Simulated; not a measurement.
# H2Br (doublet): the correlation ladder at distance Br1–H2 along a hydrogen transfer = 1.512 Å, cc-pVDZ, part 2 of 2

Gaussian basis; cc-pVDZ, core rule «outside noble gas», up to 14 orbitals frozen. The steps go on from the part before.

## (11) CCSDTQ on UHF

in.yaml reads:

```yaml
crystal:
  periodic: [false, false, false]
  atoms:
    - {symbol: Br, position_ang: [0.000000, 0.000000, -1.438333]}
    - {symbol: H, position_ang: [0.000000, 0.000000, 0.073667]}
    - {symbol: H, position_ang: [0.000000, 0.000000, 1.364667]}
basis:
  gaussian: {orbitals: cc-pVDZ}
magnetization: {spin_polarized: true, initial_magnetization: 1}
correlation: {method: ccsdtq, electrons: outside_noble_gas}
```

Started as:

```console
> dft run in.yaml --threads 2 --pin off --events-out ev --progress --plain --max-ram 24576MiB --backend cuda --devices 0, --max-vram 18GiB
```

The program printed:

```text
Functional definition: HF
  name "HF"
  cite "Fock, Z. Phys. 61, 126 (1930) doi:10.1007/BF01340294"
  parent pbe
  exchange = exact_x
  correlation = 0
657 factors; integrals over basis functions are off by at most 2.1e-7 eV
mean field evaluation 1: about -70026.3647 eV, gradient 8.2e0 eV
mean field evaluation 2: about -70026.3700 eV, gradient 8.2e0 eV
mean field evaluation 4: about -70027.2694 eV, gradient 1.7e0 eV
mean field evaluation 8: about -70027.3274 eV, gradient 1.1e-1 eV
mean field evaluation 16: about -70027.3201 eV, gradient 3.9e-1 eV
mean field evaluation 32: about -70024.3446 eV, gradient 2.3e-3 eV
mean field evaluation 64: about -70024.3446 eV, gradient 2.2e-3 eV
mean field -70027.32772882 eV, -2573.4568278064 hartree, gradient 4.9e-6 eV, S^2 0.770762; 1 other end points of the search recorded, 0 dependent functions left out
determinant -70027.32772882 eV, -2573.4568278064 hartree, with singles and doubles -70031.33381109 eV, -2573.6040486144 hartree
determinant -70024.34460505 eV, -2573.3472000299 hartree, with singles and doubles -70028.55506946 eV, -2573.5019317432 hartree
14 core orbitals not correlated: weight in the atoms' cores, before any rotation towards them, 1.000 or more for the frozen orbitals, at most 0.000 for the correlated occupied ones
reference -70027.32772882 eV, -2573.4568278064 hartree; 5, 4 occupied and 18, 19 virtual orbitals, 657 factors
second order -3.53090263 eV of doubles, -0.00000000 eV of singles
cycle   1  -3.87471092 eV  change   -3.4e-1 eV  update   4.6e-2
cycle   2  -4.06372943 eV  change   -1.9e-1 eV  update   2.1e-2
cycle   3  -4.08027458 eV  change   -1.7e-2 eV  update   9.7e-3
cycle   4  -4.08279488 eV  change   -2.5e-3 eV  update   5.3e-3
cycle   5  -4.08673281 eV  change   -3.9e-3 eV  update   2.6e-3
cycle   6  -4.08709241 eV  change   -3.6e-4 eV  update   1.3e-3
cycle   7  -4.08730289 eV  change   -2.1e-4 eV  update   5.4e-4
cycle   8  -4.08752933 eV  change   -2.3e-4 eV  update   2.1e-4
cycle   9  -4.08759201 eV  change   -6.3e-5 eV  update   7.3e-5
cycle  10  -4.08754809 eV  change    4.4e-5 eV  update   3.1e-5
cycle  11  -4.08755965 eV  change   -1.2e-5 eV  update   1.3e-5
cycle  12  -4.08756082 eV  change   -1.2e-6 eV  update   4.3e-6
cycle  13  -4.08756139 eV  change   -5.8e-7 eV  update   1.7e-6
cycle  14  -4.08756177 eV  change   -3.8e-7 eV  update   6.5e-7
Total energy: -70031.41529059 eV, -2573.6070429309 hartree
```

Wall time 49 s (1 × H100 (card shared with other runs) with 2 threads of AMD EPYC 7R13, shared host); peak host memory 0.85 GiB.

From the report: ⟨S²⟩ of the determinant 0.771 (pure doublet: 0.75); correlation -4.0876 eV; T1 0.013; largest double amplitude 0.08.

## (12) CASSCF and MRCISD+Q, 3 electrons in 3 orbitals

in.yaml: that of step 11 with these lines changed.

```diff
@@ -8,3 +8,3 @@
   gaussian: {orbitals: cc-pVDZ}
-magnetization: {spin_polarized: true, initial_magnetization: 1}
-correlation: {method: ccsdtq, electrons: outside_noble_gas}
+magnetization: {spin_polarized: false, initial_magnetization: 1}
+correlation: {method: fic_mrcisd_q, electrons: outside_noble_gas, active_space: {window: {electrons: 3, orbitals: 3}}}
```

Started as:

```console
> dft run in.yaml --threads 1 --pin off --events-out ev --progress --plain --max-ram 4096MiB --backend cpu
```

The program printed:

```text
Functional definition: HF
  name "HF"
  cite "Fock, Z. Phys. 61, 126 (1930) doi:10.1007/BF01340294"
  parent pbe
  exchange = exact_x
  correlation = 0
405 factors; integrals over basis functions are off by at most 1.2e-3 eV
mean field evaluation 1: about -70026.3667 eV, gradient 9.6e0 eV
mean field evaluation 2: about -70026.3675 eV, gradient 9.6e0 eV
mean field evaluation 4: about -70027.1871 eV, gradient 1.8e0 eV
mean field evaluation 8: about -70027.2412 eV, gradient 7.0e-2 eV
mean field -70027.24121951 eV, -2573.4536486479 hartree, gradient 1.4e-6 eV, S^2 0.750000; 0 other end points of the search recorded, 0 dependent functions left out
reference -70027.24121951 eV, -2573.4536486479 hartree; 19, 18 occupied and 18, 19 virtual orbitals, 405 factors
state -70027.79965551 eV, -2573.4741707925 hartree
contracted CI cycle   1: correlation 0.00000000 eV, 0.0000000000 hartree, residual 1.49e1 eV
contracted CI cycle   2: correlation -3.35308564 eV, -0.1232236244 hartree, residual 1.96e0 eV
contracted CI cycle   3: correlation -3.41652190 eV, -0.1255548642 hartree, residual 4.81e-1 eV
contracted CI cycle   4: correlation -3.42051245 eV, -0.1257015140 hartree, residual 1.31e-1 eV
contracted CI cycle   5: correlation -3.42083272 eV, -0.1257132837 hartree, residual 4.79e-2 eV
contracted CI cycle   6: correlation -3.42087788 eV, -0.1257149432 hartree, residual 1.72e-2 eV
contracted CI cycle   7: correlation -3.42088263 eV, -0.1257151181 hartree, residual 5.35e-3 eV
contracted CI cycle   8: correlation -3.42088309 eV, -0.1257151349 hartree, residual 1.42e-3 eV
state -70027.79965551 eV, -2573.4741707925 hartree; corrected -70031.41287862 eV, -2573.6069542926 hartree
state -70027.42123056 eV, -2573.4602639322 hartree
contracted CI cycle   1: correlation 0.00000000 eV, 0.0000000000 hartree, residual 1.53e1 eV
contracted CI cycle   2: correlation -3.60289288 eV, -0.1324038713 hartree, residual 2.34e0 eV
contracted CI cycle   3: correlation -3.72031802 eV, -0.1367191654 hartree, residual 7.46e-1 eV
contracted CI cycle   4: correlation -3.73304914 eV, -0.1371870257 hartree, residual 2.62e-1 eV
contracted CI cycle   5: correlation -3.73484286 eV, -0.1372529437 hartree, residual 1.10e-1 eV
contracted CI cycle   6: correlation -3.73510725 eV, -0.1372626596 hartree, residual 3.42e-2 eV
contracted CI cycle   7: correlation -3.73513143 eV, -0.1372635482 hartree, residual 1.22e-2 eV
contracted CI cycle   8: correlation -3.73513447 eV, -0.1372636601 hartree, residual 4.06e-3 eV
contracted CI cycle   9: correlation -3.73513478 eV, -0.1372636714 hartree, residual 1.14e-3 eV
contracted CI cycle  10: correlation -3.73513480 eV, -0.1372636723 hartree, residual 3.79e-4 eV
state -70027.42123056 eV, -2573.4602639322 hartree; corrected -70031.41610412 eV, -2573.6070728276 hartree
state -70027.42123056 eV, -2573.4602639322 hartree; corrected -70031.41610412 eV, -2573.6070728276 hartree
the orbitals are reached from a further start. From the first start the search ends at -70027.79964603 eV, -2573.4741704443 hartree
WARN: the results are in doubt because another end's mean lies 0.378 eV lower, and its corrected mean 0.003 eV higher
Total energy: -70031.41610412 eV, -2573.6070728276 hartree
In doubt: another end's mean lies 0.378 eV lower, and its corrected mean 0.003 eV higher
```

It took 1.6 s on 1 thread of AMD EPYC 7R13, shared host.

From the report: 4 determinants; active occupations 1.99, 1.00, 0.01. Mind the lines of doubt at the end of the log.

## (13) CASSCF and NEVPT2, 3 electrons in 3 orbitals

in.yaml: that of step 12 with these lines changed.

```diff
@@ -9,2 +9,2 @@
 magnetization: {spin_polarized: false, initial_magnetization: 1}
-correlation: {method: fic_mrcisd_q, electrons: outside_noble_gas, active_space: {window: {electrons: 3, orbitals: 3}}}
+correlation: {method: sc_nevpt2, electrons: outside_noble_gas, active_space: {window: {electrons: 3, orbitals: 3}}}
```

Same command.

The program printed:

```text
Functional definition: HF
  name "HF"
  cite "Fock, Z. Phys. 61, 126 (1930) doi:10.1007/BF01340294"
  parent pbe
  exchange = exact_x
  correlation = 0
405 factors; integrals over basis functions are off by at most 1.2e-3 eV
mean field evaluation 1: about -70026.3667 eV, gradient 9.6e0 eV
mean field evaluation 2: about -70026.3675 eV, gradient 9.6e0 eV
mean field evaluation 4: about -70027.1871 eV, gradient 1.8e0 eV
mean field evaluation 8: about -70027.2412 eV, gradient 7.0e-2 eV
mean field -70027.24121951 eV, -2573.4536486479 hartree, gradient 1.4e-6 eV, S^2 0.750000; 0 other end points of the search recorded, 0 dependent functions left out
reference -70027.24121951 eV, -2573.4536486479 hartree; 19, 18 occupied and 18, 19 virtual orbitals, 405 factors
state -70027.79965551 eV, -2573.4741707925 hartree
state -70027.79965551 eV, -2573.4741707925 hartree; corrected -70030.94416236 eV, -2573.5897292879 hartree
state -70027.42123056 eV, -2573.4602639322 hartree
state -70027.42123056 eV, -2573.4602639322 hartree; corrected -70030.78613954 eV, -2573.5839220565 hartree
state -70027.79965551 eV, -2573.4741707925 hartree; corrected -70030.94416236 eV, -2573.5897292879 hartree
Total energy: -70030.94416236 eV, -2573.5897292879 hartree
```

It took 1.1 s on 1 thread of AMD EPYC 7R13, shared host.

From the report: 9 determinants; active occupations 1.96, 1.00, 0.04.

## (14) CASSCF and MRCISD+Q, 9 electrons in 6 orbitals

in.yaml: that of step 13 with these lines changed.

```diff
@@ -9,2 +9,2 @@
 magnetization: {spin_polarized: false, initial_magnetization: 1}
-correlation: {method: sc_nevpt2, electrons: outside_noble_gas, active_space: {window: {electrons: 3, orbitals: 3}}}
+correlation: {method: fic_mrcisd_q, electrons: outside_noble_gas, active_space: {window: {electrons: 9, orbitals: 6}, shells: [{species: Br, l: s, shell: 4}, {species: Br, l: p, shell: 4}, {species: H, l: s, shell: 1}]}}
```

The command is unchanged.

The program printed:

```text
Functional definition: HF
  name "HF"
  cite "Fock, Z. Phys. 61, 126 (1930) doi:10.1007/BF01340294"
  parent pbe
  exchange = exact_x
  correlation = 0
657 factors; integrals over basis functions are off by at most 2.1e-7 eV
mean field evaluation 1: about -70026.3629 eV, gradient 9.6e0 eV
mean field evaluation 2: about -70026.3679 eV, gradient 9.6e0 eV
mean field evaluation 4: about -70027.1871 eV, gradient 1.8e0 eV
mean field evaluation 8: about -70027.2412 eV, gradient 7.1e-2 eV
mean field -70027.24123698 eV, -2573.4536492901 hartree, gradient 2.1e-6 eV, S^2 0.750000; 0 other end points of the search recorded, 0 dependent functions left out
reference -70027.24123698 eV, -2573.4536492901 hartree; 19, 18 occupied and 18, 19 virtual orbitals, 657 factors
state -70027.84071839 eV, -2573.4756798257 hartree
contracted CI cycle   1: correlation 0.00000000 eV, 0.0000000000 hartree, residual 1.48e1 eV
contracted CI cycle   2: correlation -3.29442267 eV, -0.1210678001 hartree, residual 2.37e0 eV
contracted CI cycle   3: correlation -3.38351025 eV, -0.1243417083 hartree, residual 4.83e-1 eV
contracted CI cycle   4: correlation -3.38741883 eV, -0.1244853459 hartree, residual 1.04e-1 eV
contracted CI cycle   5: correlation -3.38757319 eV, -0.1244910184 hartree, residual 1.88e-2 eV
contracted CI cycle   6: correlation -3.38757813 eV, -0.1244912002 hartree, residual 3.52e-3 eV
contracted CI cycle   7: correlation -3.38757831 eV, -0.1244912068 hartree, residual 6.91e-4 eV
state -70027.84071839 eV, -2573.4756798257 hartree; corrected -70031.41515681 eV, -2573.6070380146 hartree
Total energy: -70031.41515681 eV, -2573.6070380146 hartree
Checks for a lower state left out: starts, orbital_swaps
```

Wall time 1.6 s (1 thread of AMD EPYC 7R13, shared host).

From the report: 32 determinants; active occupations 2.00, 2.00, 2.00, 1.96, 1.00, 0.04.

## (15) CASSCF and NEVPT2, 9 electrons in 6 orbitals

in.yaml reads:

```yaml
crystal:
  periodic: [false, false, false]
  atoms:
    - {symbol: Br, position_ang: [0.000000, 0.000000, -1.438333]}
    - {symbol: H, position_ang: [0.000000, 0.000000, 0.073667]}
    - {symbol: H, position_ang: [0.000000, 0.000000, 1.364667]}
basis:
  gaussian: {orbitals: cc-pVDZ}
magnetization: {spin_polarized: false, initial_magnetization: 1}
correlation: {method: sc_nevpt2, electrons: outside_noble_gas, active_space: {window: {electrons: 9, orbitals: 6}, shells: [{species: Br, l: s, shell: 4}, {species: Br, l: p, shell: 4}, {species: H, l: s, shell: 1}]}}
```

The command is unchanged.

The program printed:

```text
Functional definition: HF
  name "HF"
  cite "Fock, Z. Phys. 61, 126 (1930) doi:10.1007/BF01340294"
  parent pbe
  exchange = exact_x
  correlation = 0
657 factors; integrals over basis functions are off by at most 2.1e-7 eV
mean field evaluation 1: about -70026.3629 eV, gradient 9.6e0 eV
mean field evaluation 2: about -70026.3679 eV, gradient 9.6e0 eV
mean field evaluation 4: about -70027.1871 eV, gradient 1.8e0 eV
mean field evaluation 8: about -70027.2412 eV, gradient 7.1e-2 eV
mean field -70027.24123698 eV, -2573.4536492901 hartree, gradient 2.1e-6 eV, S^2 0.750000; 0 other end points of the search recorded, 0 dependent functions left out
reference -70027.24123698 eV, -2573.4536492901 hartree; 19, 18 occupied and 18, 19 virtual orbitals, 657 factors
state -70027.84071839 eV, -2573.4756798257 hartree
state -70027.84071839 eV, -2573.4756798257 hartree; corrected -70030.63390674 eV, -2573.5783276040 hartree
Total energy: -70030.63390674 eV, -2573.5783276040 hartree
Checks for a lower state left out: starts, orbital_swaps
```

Run time: 1 s. Hardware: 1 thread of AMD EPYC 7R13, shared host.

From the report: 32 determinants; active occupations 2.00, 2.00, 2.00, 1.96, 1.00, 0.04.

## (16) Full CI

in.yaml reads:

```yaml
crystal:
  periodic: [false, false, false]
  atoms:
    - {symbol: Br, position_ang: [0.000000, 0.000000, -1.438333]}
    - {symbol: H, position_ang: [0.000000, 0.000000, 0.073667]}
    - {symbol: H, position_ang: [0.000000, 0.000000, 1.364667]}
basis:
  gaussian: {orbitals: cc-pVDZ}
magnetization: {spin_polarized: false, initial_magnetization: 1}
correlation: {method: fci, electrons: outside_noble_gas}
```

Started as:

```console
> dft run in.yaml --threads 2 --pin off --events-out ev --progress --plain --max-ram 24576MiB --backend cuda --devices 0, --max-vram 18GiB
```

The program printed:

```text
Functional definition: HF
  name "HF"
  cite "Fock, Z. Phys. 61, 126 (1930) doi:10.1007/BF01340294"
  parent pbe
  exchange = exact_x
  correlation = 0
657 factors; integrals over basis functions are off by at most 2.1e-7 eV
mean field evaluation 1: about -70026.3629 eV, gradient 9.6e0 eV
mean field evaluation 2: about -70026.3679 eV, gradient 9.6e0 eV
mean field evaluation 4: about -70027.1869 eV, gradient 1.8e0 eV
mean field evaluation 8: about -70027.2412 eV, gradient 7.1e-2 eV
mean field -70027.24123698 eV, -2573.4536492901 hartree, gradient 2.1e-6 eV, S^2 0.750000; 0 other end points of the search recorded, 0 dependent functions left out
mean field evaluation 16: about -70027.1182 eV, gradient 3.6e0 eV
14 core orbitals not correlated: weight in the atoms' cores, before any rotation towards them, 1.000 or more for the frozen orbitals, at most 0.000 for the correlated occupied ones
reference -70027.24123698 eV, -2573.4536492901 hartree; 5, 4 occupied and 18, 19 virtual orbitals, 657 factors
state -70031.41537220 eV, -2573.6070459301 hartree
Total energy: -70031.41537220 eV, -2573.6070459301 hartree
```

Run time: 18 s. Hardware: 1 × H100 (card shared with other runs) with 2 threads of AMD EPYC 7R13, shared host; peak host memory 0.82 GiB.

From the report: 74,488,220 determinants, symmetry A1.

## (17) How many determinants matter

Natural occupations of the FCI state about the gap (report; correlated orbitals 1 to 10): 1.983, 1.963, 1.963, 1.943, 0.999, 0.044, 0.015, 0.015, 0.015, 0.015. The count of effectively unpaired electrons, Σ n²(2 − n)², is 1.04; a single determinant of this spin has 1.

## (18) The ladder

The yardstick is full CI for this spin, exact in this basis with these frozen cores. Rows without a time come out of other runs: HF, MP2 and CCSD of CCSD(T), CCSDT of CCSDT(Q), CASSCF and MRCISD of the multireference runs.

Differences are taken before rounding.

```csv
method,energy from the lowest RHF (kcal/mol),from FCI (kcal/mol),time
RHF,0.00,+96.26,
UHF,-1.99,+94.26,
RMP2,-83.26,+13.00,
UMP2,-83.42,+12.84,
CISD,-90.19,+6.07,1 s
RCCSD,-94.33,+1.93,
UCCSD,-94.39,+1.87,
RCCSD(T),-95.88,+0.38,1.1 s
UCCSD(T),-95.89,+0.37,1.2 s
BCCD(T),-95.88,+0.37,1.5 s
RCCSDT,-96.08,+0.17,
UCCSDT,-96.09,+0.17,
CISDTQ,-96.11,+0.15,45 s (GPU)
RCCSDT(Q),-96.24,+0.02,6.5 s
UCCSDT(Q),-96.25,+0.01,6 s
RCCSDTQ,-96.25,+0.01,27 s (GPU)
UCCSDTQ,-96.26,0.00,49 s (GPU)
CASSCF pair,-12.88,+83.38,
NEVPT2 pair,-85.39,+10.87,1.1 s
CASSCF valence,-13.82,+82.43,
NEVPT2 valence,-78.24,+18.02,1 s
MRCISD valence,-91.94,+4.31,
MRCISD+Q valence,-96.25,0.00,1.6 s
FCI,-96.26,0,18 s (GPU)
```

Some runs used a GPU and others CPU threads alone; cost is compared among the CPU runs only.

Among the levels timed on like hardware, those that no quicker one beats, quickest first: CISD (1 s, +6.07 kcal/mol); RCCSD(T) (1.1 s, +0.38 kcal/mol); UCCSD(T) (1.2 s, +0.37 kcal/mol); MRCISD+Q valence (1.6 s, 0.00 kcal/mol).

Not comparable, so not listed: CASSCF and MRCISD+Q, 3 electrons in 3 orbitals (they don't share determinant, frozen orbitals or solution with the rows shown, or repeat one).

## (19) Outcome

What follows sums up all 2 parts.

| quantity | value |
| --- | --- |
| FCI below the RHF energy | -4.1742 eV |
| RMP2 from FCI | +13.00 kcal/mol |
| UMP2 from FCI | +12.84 kcal/mol |
| RCCSD from FCI | +1.93 kcal/mol |
| RCCSD(T) from FCI | +0.38 kcal/mol |
| UCCSD(T) from FCI | +0.37 kcal/mol |
| RCCSDT(Q) from FCI | +0.02 kcal/mol |
| UCCSDT(Q) from FCI | +0.01 kcal/mol |
| NEVPT2 pair from FCI | +10.87 kcal/mol |
| NEVPT2 valence from FCI | +18.02 kcal/mol |
| MRCISD+Q valence from FCI | 0.00 kcal/mol |
| levels within 1 kcal/mol (43 meV) | RCCSD(T), UCCSD(T), BCCD(T), RCCSDT, UCCSDT, CISDTQ, RCCSDT(Q), UCCSDT(Q), RCCSDTQ, UCCSDTQ, MRCISD+Q valence |
| T1 diagnostic | 0.023 |
| effectively unpaired electrons | 1.04 |

**Reading.** RCCSD(T) misses by +0.38 kcal/mol, 0.4 % of the correlation energy. One determinant dominates. Of the multireference levels listed MRCISD+Q valence comes nearest in total energy (0.00 kcal/mol), which doesn't show that its space is the better one. These misses are within one basis, not against nature; the frozen cores of restricted and unrestricted runs differ, which can shift their rows.

For cost: MRCISD+Q valence gets within 0.00 kcal/mol in 1.6 s; the quickest level in the cost chart, CISD, takes 1 s and misses by 6.07 kcal/mol.
